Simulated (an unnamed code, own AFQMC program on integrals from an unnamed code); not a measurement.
# SiGeH₂ (triplet): AFQMC on the coupled-cluster ladder at scale of all distances = 1.129, cc-pVDZ

How near does AFQMC come to the top of the ladder for SiGeH₂ (triplet)?

Computed with the unnamed code, Gaussian basis, and an in-house AFQMC program on its integrals; all values are calculated. Level: cc-pVDZ, frozen cores.

The runs, in order: PBE (unrestricted); r2SCAN (unrestricted); PBE0 (unrestricted); B3LYP (unrestricted); wB97M-V (unrestricted); B2PLYP (unrestricted); CCSD(T) on UHF; CCSDT(Q) on UHF; Phaseless AFQMC, CISD trial on UHF.

1 further run of the same task is left out (it didn't finish). Runs told in other sessions of the task aren't counted.

## (1) What is computed

The geometry derives from a PBE0/def2-TZVP stationary point (not a proven minimum). All distances are scaled together. No spin-orbit coupling is included. The filled d shell of Ge may be among the frozen orbitals whatever the setting's name suggests.

4 atoms, charge 0, spin multiplicity 3.

Atoms are counted from 1 here; the program's logs count them from 0.

Bond lengths: Si1–Ge2 2.644 Å, Si1–H3 1.709 Å, Ge2–H4 1.785 Å. Angles: Ge2–Si1–H3 106.8°, Si1–Ge2–H4 101.4°.

Coordinates:

```xyz
4
charge 0, multiplicity 3
Si    0.0000   -0.1574    1.8870
Ge    0.0000    0.0639   -0.7472
H     0.0000    1.4315    2.5157
H     0.0000   -1.6500   -1.2463
```

## (2) PBE (unrestricted)

in.yaml reads:

```yaml
crystal:
  periodic: [false, false, false]
  atoms:
    - {symbol: Si, position_ang: [0.000000, -0.157442, 1.887017]}
    - {symbol: Ge, position_ang: [0.000000, 0.063906, -0.747210]}
    - {symbol: H, position_ang: [0.000000, 1.431479, 2.515736]}
    - {symbol: H, position_ang: [0.000000, -1.650014, -1.246319]}
basis:
  gaussian: {orbitals: cc-pVDZ}
magnetization: {spin_polarized: true, initial_magnetization: 2}
hamiltonian: {xc: {name: PBE}}
output: {orbitals: {seedname: orbitals}}
```

Launch:

```sh
dft run in.yaml --threads 1 --pin off --events-out ev --progress --plain --max-ram 1382MiB
```

Output:

```text
Functional definition: PBE
  name "PBE"
  cite "Perdew, Burke & Ernzerhof, Phys. Rev. Lett. 77, 3865 (1996) doi:10.1103/PhysRevLett.77.3865"
  parent pbe
  parameter kappa = 0.804
  parameter beta = 0.06672455060314922
  exchange = pbe_x(kappa = kappa, mu = beta*pi^2/3)
  correlation = pbe_c(beta = beta)
602 factors; integrals over basis functions are off by at most 1.3e-3 eV
mean field evaluation 1: about -64411.0292 eV, gradient 8.4e0 eV
mean field evaluation 2: about -64410.5223 eV, gradient 1.0e1 eV
mean field evaluation 4: about -64411.6315 eV, gradient 1.6e0 eV
mean field evaluation 8: about -64411.6598 eV, gradient 3.4e-2 eV
mean field evaluation 16: about -64409.9040 eV, gradient 2.4e0 eV
mean field -64411.65977520 eV, -2367.0848369477 hartree, gradient 4.0e-5 eV, S^2 2.005154; 0 other end points of the search recorded, 0 dependent functions left out
reference -64411.65980899 eV, -2367.0848381894 hartree; 25, 23 occupied and 30, 32 virtual orbitals, 602 factors
Total energy: -64411.65980899 eV, -2367.0848381894 hartree
```

It took 0.87 s on 1 thread of AMD EPYC 9R45 (Zen 5), shared host.

From the report: ⟨S²⟩ of the determinant 2.005 (pure triplet: 2.00).

## (3) r2SCAN (unrestricted)

in.yaml: that of step 2 with these lines changed.

```diff
@@ -10,3 +10,2 @@
 magnetization: {spin_polarized: true, initial_magnetization: 2}
-hamiltonian: {xc: {name: PBE}}
-output: {orbitals: {seedname: orbitals}}
+hamiltonian: {xc: {name: r2SCAN}}
```

Launched as before.

Output:

```text
Functional definition: r2SCAN
  name "r2SCAN"
  cite "Furness, Kaplan, Ning, Perdew & Sun, J. Phys. Chem. Lett. 11, 8208 (2020) doi:10.1021/acs.jpclett.0c02405"
  cite "Furness, Kaplan, Ning, Perdew & Sun, J. Phys. Chem. Lett. 11, 9248 (2020) doi:10.1021/acs.jpclett.0c03077"
  parent r2scan
  parameter k0 = 0.174
  parameter k1 = 0.065
  parameter a1 = 4.9479
  exchange = r2scan_x(k0 = k0, k1 = k1, a1 = a1)
  correlation = r2scan_c
602 factors; integrals over basis functions are off by at most 1.3e-3 eV
mean field evaluation 1: about -64422.6019 eV, gradient 6.6e0 eV
mean field evaluation 2: about -64422.7505 eV, gradient 5.1e0 eV
mean field evaluation 4: about -64422.9851 eV, gradient 1.7e0 eV
mean field evaluation 8: about -64423.0206 eV, gradient 3.0e-2 eV
mean field evaluation 16: about -64423.0206 eV, gradient 3.1e-5 eV
mean field -64423.02061085 eV, -2367.5023399569 hartree, gradient 3.2e-5 eV, S^2 2.012855; 0 other end points of the search recorded, 0 dependent functions left out
reference -64423.02062173 eV, -2367.5023403568 hartree; 25, 23 occupied and 30, 32 virtual orbitals, 602 factors
Total energy: -64423.02062173 eV, -2367.5023403568 hartree
```

It took 1.9 s on 1 thread of AMD EPYC 9R45 (Zen 5), shared host.

From the report: ⟨S²⟩ of the determinant 2.013 (pure triplet: 2.00).

## (4) PBE0 (unrestricted)

in.yaml: that of step 3 with these lines changed.

```diff
@@ -10,2 +10,3 @@
 magnetization: {spin_polarized: true, initial_magnetization: 2}
-hamiltonian: {xc: {name: r2SCAN}}
+hamiltonian: {xc: {name: PBE0}}
+output: {orbitals: {seedname: orbitals}}
```

The command is unchanged.

Output (excerpt; [...] marks lines left out):

```text
Functional definition: PBE0
  name "PBE0"
  cite "Adamo & Barone, J. Chem. Phys. 110, 6158 (1999) doi:10.1063/1.478522"
  cite "Perdew, Burke & Ernzerhof, Phys. Rev. Lett. 77, 3865 (1996) doi:10.1103/PhysRevLett.77.3865"
  parent pbe
[...]
602 factors; integrals over basis functions are off by at most 1.3e-3 eV
[...]
mean field -64413.63987205 eV, -2367.1576041645 hartree, gradient 1.0e-5 eV, S^2 2.011531; 4 other end points of the search recorded, 0 dependent functions left out
reference -64413.63989742 eV, -2367.1576050969 hartree; 25, 23 occupied and 30, 32 virtual orbitals, 602 factors
Total energy: -64413.63989742 eV, -2367.1576050969 hartree
```

Run time: 1.6 s. Hardware: 1 thread of AMD EPYC 9R45 (Zen 5), shared host.

From the report: ⟨S²⟩ of the determinant 2.012 (pure triplet: 2.00).

## (5) B3LYP (unrestricted)

in.yaml: that of step 4 with these lines changed.

```diff
@@ -10,3 +10,2 @@
 magnetization: {spin_polarized: true, initial_magnetization: 2}
-hamiltonian: {xc: {name: PBE0}}
-output: {orbitals: {seedname: orbitals}}
+hamiltonian: {xc: {name: B3LYP}}
```

Launched as before.

Output (excerpt; [...] marks lines left out):

```text
Functional definition: B3LYP
  name "B3LYP"
  cite "Stephens, Devlin, Chabalowski & Frisch, J. Phys. Chem. 98, 11623 (1994) doi:10.1021/j100096a001"
  cite "Becke, Phys. Rev. A 38, 3098 (1988) doi:10.1103/PhysRevA.38.3098"
  cite "Lee, Yang & Parr, Phys. Rev. B 37, 785 (1988) doi:10.1103/PhysRevB.37.785"
  cite "Vosko, Wilk & Nusair, Can. J. Phys. 58, 1200 (1980) doi:10.1139/p80-159"
[...]
602 factors; integrals over basis functions are off by at most 1.3e-3 eV
[...]
mean field -64426.08584610 eV, -2367.6149852746 hartree, gradient 5.3e-5 eV, S^2 2.007117; 2 other end points of the search recorded, 0 dependent functions left out
reference -64426.08607135 eV, -2367.6149935526 hartree; 25, 23 occupied and 30, 32 virtual orbitals, 602 factors
Total energy: -64426.08607135 eV, -2367.6149935526 hartree
```

It took 1.4 s on 1 thread of AMD EPYC 9R45 (Zen 5), shared host.

From the report: ⟨S²⟩ of the determinant 2.007 (pure triplet: 2.00).

## (6) wB97M-V (unrestricted)

in.yaml: that of step 5 with these lines changed.

```diff
@@ -10,2 +10,3 @@
 magnetization: {spin_polarized: true, initial_magnetization: 2}
-hamiltonian: {xc: {name: B3LYP}}
+hamiltonian: {xc: {name: wB97M-V}}
+output: {orbitals: {seedname: orbitals}}
```

Same command.

Output (excerpt; [...] marks lines left out):

```text
Functional definition: wB97M-V
  name "wB97M-V"
  cite "Mardirossian & Head-Gordon, J. Chem. Phys. 144, 214110 (2016) doi:10.1063/1.4952647"
  cite "Becke, J. Chem. Phys. 107, 8554 (1997) doi:10.1063/1.475007"
  cite "Vydrov & Van Voorhis, J. Chem. Phys. 133, 244103 (2010) doi:10.1063/1.3521275"
  # Of w^i u^j: cxij and so on, Table III.
[...]
  gx(w, u) = 1 - cx + cx01*u + cx10*w
  gss(w, u) = css00 + css04*u^4 + css10*w + css20*w^2 + css43*w^4*u^3
  gos(w, u) = cos00 + cos10*w + (cos20 + cos21*u)*w^2 + (cos60 + cos61*u)*w^6
[...]
      + integral(e_c_pw_mod_opposite_spin*gos(b97_w_opposite, b97_u_opposite)) + vv10(b, c)
602 factors; integrals over basis functions are off by at most 1.3e-3 eV
185 factors; integrals over basis functions are off by at most 1.1e-5 eV
[...]
mean field -64420.06688598 eV, -2367.3937925702 hartree, gradient 3.8e-5 eV, S^2 2.012373; 3 other end points of the search recorded, 0 dependent functions left out
reference -64420.06692049 eV, -2367.3937938383 hartree; 25, 23 occupied and 30, 32 virtual orbitals, 602 factors
Total energy: -64420.06692049 eV, -2367.3937938383 hartree
```

It took 6 s on 1 thread of AMD EPYC 9R45 (Zen 5), shared host; peak memory 0.26 GiB.

From the report: ⟨S²⟩ of the determinant 2.012 (pure triplet: 2.00).

## (7) B2PLYP (unrestricted)

in.yaml: that of step 6 with these lines changed.

```diff
@@ -10,3 +10,3 @@
 magnetization: {spin_polarized: true, initial_magnetization: 2}
-hamiltonian: {xc: {name: wB97M-V}}
-output: {orbitals: {seedname: orbitals}}
+hamiltonian: {xc: {name: B2PLYP}}
+correlation: {electrons: outside_noble_gas}
```

The command is unchanged.

Output (excerpt; [...] marks lines left out):

```text
Functional definition: B2PLYP
  name "B2PLYP"
  cite "Grimme, J. Chem. Phys. 124, 034108 (2006) doi:10.1063/1.2148954"
  cite "Becke, Phys. Rev. A 38, 3098 (1988) doi:10.1103/PhysRevA.38.3098"
  cite "Lee, Yang & Parr, Phys. Rev. B 37, 785 (1988) doi:10.1103/PhysRevB.37.785"
[...]
602 factors; integrals over basis functions are off by at most 1.3e-3 eV
[...]
mean field -64407.69222644 eV, -2366.9390322200 hartree, gradient 8.3e-6 eV, S^2 2.020089; 4 other end points of the search recorded, 0 dependent functions left out
19 core orbitals not correlated: weight in the atoms' cores, before any rotation towards them, 1.000 or more for the frozen orbitals, at most 0.000 for the correlated occupied ones
reference -64407.69236923 eV, -2366.9390374674 hartree; 6, 4 occupied and 30, 32 virtual orbitals, 602 factors
second order -5.48164018 eV of doubles, -0.00000000 eV of singles
Total energy: -64409.17241208 eV, -2366.9934280388 hartree
```

Wall time 2 s (1 thread of AMD EPYC 9R45 (Zen 5), shared host).

From the report: ⟨S²⟩ of the determinant 2.020 (pure triplet: 2.00).

## (8) CCSD(T) on UHF

in.yaml: that of step 7 with these lines changed.

```diff
@@ -10,3 +10,2 @@
 magnetization: {spin_polarized: true, initial_magnetization: 2}
-hamiltonian: {xc: {name: B2PLYP}}
-correlation: {electrons: outside_noble_gas}
+correlation: {method: ccsd_t, electrons: outside_noble_gas, hamiltonian_folder: ham}
```

Launched as before.

Output (excerpt; [...] marks lines left out):

```text
Functional definition: HF
  name "HF"
  cite "Fock, Z. Phys. 61, 126 (1930) doi:10.1007/BF01340294"
  parent pbe
[...]
602 factors; integrals over basis functions are off by at most 1.3e-3 eV
[...]
mean field -64363.59684092 eV, -2365.3185566908 hartree, gradient 2.5e-6 eV, S^2 2.049908; 13 other end points of the search recorded, 0 dependent functions left out
determinant -64363.59684092 eV, -2365.3185566908 hartree, with singles and doubles -64368.80923538 eV, -2365.5101086542 hartree
determinant -64362.35419862 eV, -2365.2728904286 hartree, with singles and doubles -64367.24221006 eV, -2365.4525215360 hartree
determinant -64362.21459294 eV, -2365.2677600147 hartree, with singles and doubles -64367.32911625 eV, -2365.4557152797 hartree
determinant -64361.95402226 eV, -2365.2581842187 hartree, with singles and doubles -64366.65803000 eV, -2365.4310533147 hartree
determinant -64361.37274357 eV, -2365.2368226209 hartree, with singles and doubles -64366.94131432 eV, -2365.4414638216 hartree
determinant -64360.90249926 eV, -2365.2195414612 hartree, with singles and doubles -64366.31343649 eV, -2365.4183897368 hartree
determinant -64360.57659558 eV, -2365.2075647218 hartree, with singles and doubles -64365.16861005 eV, -2365.3763181411 hartree
19 core orbitals not correlated: weight in the atoms' cores, before any rotation towards them, 1.000 or more for the frozen orbitals, at most 0.000 for the correlated occupied ones
reference -64363.59684092 eV, -2365.3185566908 hartree; 6, 4 occupied and 30, 32 virtual orbitals, 602 factors
second order -4.01313018 eV of doubles, -0.00000000 eV of singles
cycle   1  -5.21247958 eV  change   -8.5e-5 eV  update   4.8e-3
[...]
cycle  10  -5.21881709 eV  change   -1.9e-6 eV  update   6.6e-6
perturbative correction -0.22722984 eV, -0.0083505425 hartree
Total energy: -64369.04288785 eV, -2365.5186952241 hartree
```

Wall time 5.5 s (1 thread of AMD EPYC 9R45 (Zen 5), shared host).

From the report: ⟨S²⟩ of the determinant 2.050 (pure triplet: 2.00); correlation -5.4460 eV; T1 0.052; largest double amplitude 0.12.

This run also writes the integrals to the folder ham.

## (9) CCSDT(Q) on UHF

in.yaml: that of step 8 with these lines changed.

```diff
@@ -10,2 +10,2 @@
 magnetization: {spin_polarized: true, initial_magnetization: 2}
-correlation: {method: ccsd_t, electrons: outside_noble_gas, hamiltonian_folder: ham}
+correlation: {method: ccsdt_q, electrons: outside_noble_gas}
```

Same command.

Output (excerpt; [...] marks lines left out):

```text
Functional definition: HF
  name "HF"
  cite "Fock, Z. Phys. 61, 126 (1930) doi:10.1007/BF01340294"
  parent pbe
[...]
1075 factors; integrals over basis functions are off by at most 1.2e-7 eV
[...]
mean field -64363.59690499 eV, -2365.3185590455 hartree, gradient 1.8e-6 eV, S^2 2.049909; 13 other end points of the search recorded, 0 dependent functions left out
determinant -64363.59690499 eV, -2365.3185590455 hartree, with singles and doubles -64368.80930931 eV, -2365.5101113713 hartree
determinant -64362.35427433 eV, -2365.2728932109 hartree, with singles and doubles -64367.24229139 eV, -2365.4525245247 hartree
determinant -64362.21466831 eV, -2365.2677627845 hartree, with singles and doubles -64367.32919948 eV, -2365.4557183383 hartree
determinant -64361.95408709 eV, -2365.2581866012 hartree, with singles and doubles -64366.65808323 eV, -2365.4310552709 hartree
determinant -64361.37280772 eV, -2365.2368249783 hartree, with singles and doubles -64366.94137819 eV, -2365.4414661686 hartree
determinant -64360.90256659 eV, -2365.2195439355 hartree, with singles and doubles -64366.31350776 eV, -2365.4183923558 hartree
determinant -64360.57667139 eV, -2365.2075675078 hartree, with singles and doubles -64365.16868473 eV, -2365.3763208854 hartree
19 core orbitals not correlated: weight in the atoms' cores, before any rotation towards them, 1.000 or more for the frozen orbitals, at most 0.000 for the correlated occupied ones
reference -64363.59690499 eV, -2365.3185590455 hartree; 6, 4 occupied and 30, 32 virtual orbitals, 1075 factors
second order -4.01316896 eV of doubles, -0.00000000 eV of singles
cycle   1  -4.76246928 eV  change   -7.5e-1 eV  update   1.1e-1
[...]
cycle  22  -5.51618751 eV  change    5.4e-7 eV  update   2.9e-7
perturbative correction -0.01919156 eV, -0.0007052770 hartree
Total energy: -64369.13228406 eV, -2365.5219804744 hartree
```

Run time: 17 s. Hardware: 1 thread of AMD EPYC 9R45 (Zen 5), shared host; peak memory 0.32 GiB.

From the report: ⟨S²⟩ of the determinant 2.050 (pure triplet: 2.00); correlation -5.5354 eV; T1 0.062; largest double amplitude 0.17.

## (10) Phaseless AFQMC, CISD trial on UHF

It reads the integrals that the CCSD(T) run on this determinant wrote.

Launch:

```sh
afqmc ham --method phaseless --trial cisd --walkers 60 --populations 1 --least-time 40 --time-step 0.005 --steps-per-block 50 --equilibration-blocks 28 --max-blocks 300 --target-error 0.00038 --factor-cut 1e-05 --start spin_pure --seed 4822 --release-times 0.24,0.51,0.99,1.62,2.4 --release-step 0.03 --release-every 4 --taylor-order 6
```

Output:

```text
orbitals 36  electrons 6 4  factors 272 of 602
reference energy -2365.31855669 Eh
CCSD correlation -0.19178812 Eh in 16 cycles, weight of the determinant in the CISD state 0.8024
energy of the start -2365.508531 Eh
 block  time / (1/Eh)  mean weight  energy / Eh
     1     0.250  1.0003  -2365.506266
     2     0.500  1.0000  -2365.506745
     3     0.750  1.0005  -2365.508882
     4     1.000  1.0006  -2365.510664
     5     1.250  0.9995  -2365.513671
     6     1.500  1.0012  -2365.518043
     7     1.750  1.0001  -2365.521457
     8     2.000  1.0004  -2365.522333
     9     2.250  0.9995  -2365.522228
    10     2.500  0.9998  -2365.521996
    17     4.250  0.9995  -2365.514936
    25     6.250  1.0004  -2365.516412
    33     8.250  1.0017  -2365.515268
    41    10.250  0.9993  -2365.513241
    49    12.250  0.9977  -2365.516284
    57    14.250  1.0009  -2365.518466
    65    16.250  1.0000  -2365.524757
    73    18.250  0.9988  -2365.524824
    81    20.250  0.9986  -2365.517308
    89    22.250  0.9988  -2365.517152
    97    24.250  0.9993  -2365.521008
   105    26.250  1.0011  -2365.517248
   113    28.250  0.9984  -2365.521994
   121    30.250  0.9991  -2365.524110
   129    32.250  0.9999  -2365.517102
   137    34.250  0.9991  -2365.516763
   145    36.250  1.0008  -2365.516198
   153    38.250  1.0009  -2365.523296
   161    40.250  1.0013  -2365.517509
   169    42.250  0.9996  -2365.516513
   177    44.250  1.0005  -2365.523169
   185    46.250  1.0003  -2365.519692
   193    48.250  0.9995  -2365.514370
   201    50.250  0.9987  -2365.517247
   209    52.250  1.0003  -2365.518020
   217    54.250  0.9995  -2365.517511
   225    56.250  1.0002  -2365.517227
   233    58.250  0.9993  -2365.522045
   241    60.250  0.9994  -2365.519962
   249    62.250  1.0002  -2365.518342
   257    64.250  0.9992  -2365.515672
   265    66.250  0.9997  -2365.520148
   273    68.250  1.0027  -2365.518642
   281    70.250  0.9999  -2365.530302
   289    72.250  1.0013  -2365.522297
   297    74.250  1.0009  -2365.517317
   305    76.250  0.9980  -2365.525090
   313    78.250  1.0005  -2365.508127
   321    80.250  1.0001  -2365.518676
blocks merged  error / Eh  count
     1  0.000258  300
     2  0.000333  150
     4  0.000416  75
     8  0.000479  37
    16  0.000590  18
    32  0.000438  9
released: time / (1/Eh)  energy / Eh  error  mean overlap
  0.24  -2365.520110  0.000506  1.0031
  0.51  -2365.520517  0.000411  0.9985
  0.99  -2365.520233  0.000484  0.9966
  1.62  -2365.520432  0.000612  1.0168
  2.40  -2365.520229  0.000686  1.0440
energy -2365.519742 +/- 0.000590 Eh
```

Energy -64369.0714 ± 0.0161 eV. Caveats: constraint bias not in the error; error above the target.

## (11) All levels side by side

On the UHF determinant, counted from CCSDT(Q) (a yardstick, not exact):

| level | energy (eV) | from CCSDT(Q) (meV) | statistical error (meV) |
| --- | --- | --- | --- |
| HF | -64363.5968 | +5535.4 |  |
| MP2 | -64367.6100 | +1522.3 |  |
| CCSD | -64368.8157 | +316.6 |  |
| CCSD(T) | -64369.0429 | +89.4 |  |
| CCSDT(Q) | -64369.1323 | 0.0 |  |
| Phaseless AFQMC, CISD trial, step 0.005, 60 walkers | -64369.0714 | +60.9 | 16.1 |

The functionals' totals stand on their own zeros and serve differences with other points: PBE -64411.660 eV; r2SCAN -64423.021 eV; PBE0 -64413.640 eV; B3LYP -64426.086 eV; wB97M-V -64420.067 eV; B2PLYP -64409.172 eV.

## (12) Results

```
                                        quantity             value
                    CCSD(T) on UHF from CCSDT(Q)         +89.4 meV
Phaseless AFQMC, CISD trial on UHF from CCSDT(Q)  +60.9 ± 16.1 meV
```

What this shows: On UHF the phaseless walk with the CISD trial lies +60.9 meV from CCSDT(Q), 4 times its error bar. Error bars are statistical and leave out the constraint, the time step and what remains of the start.
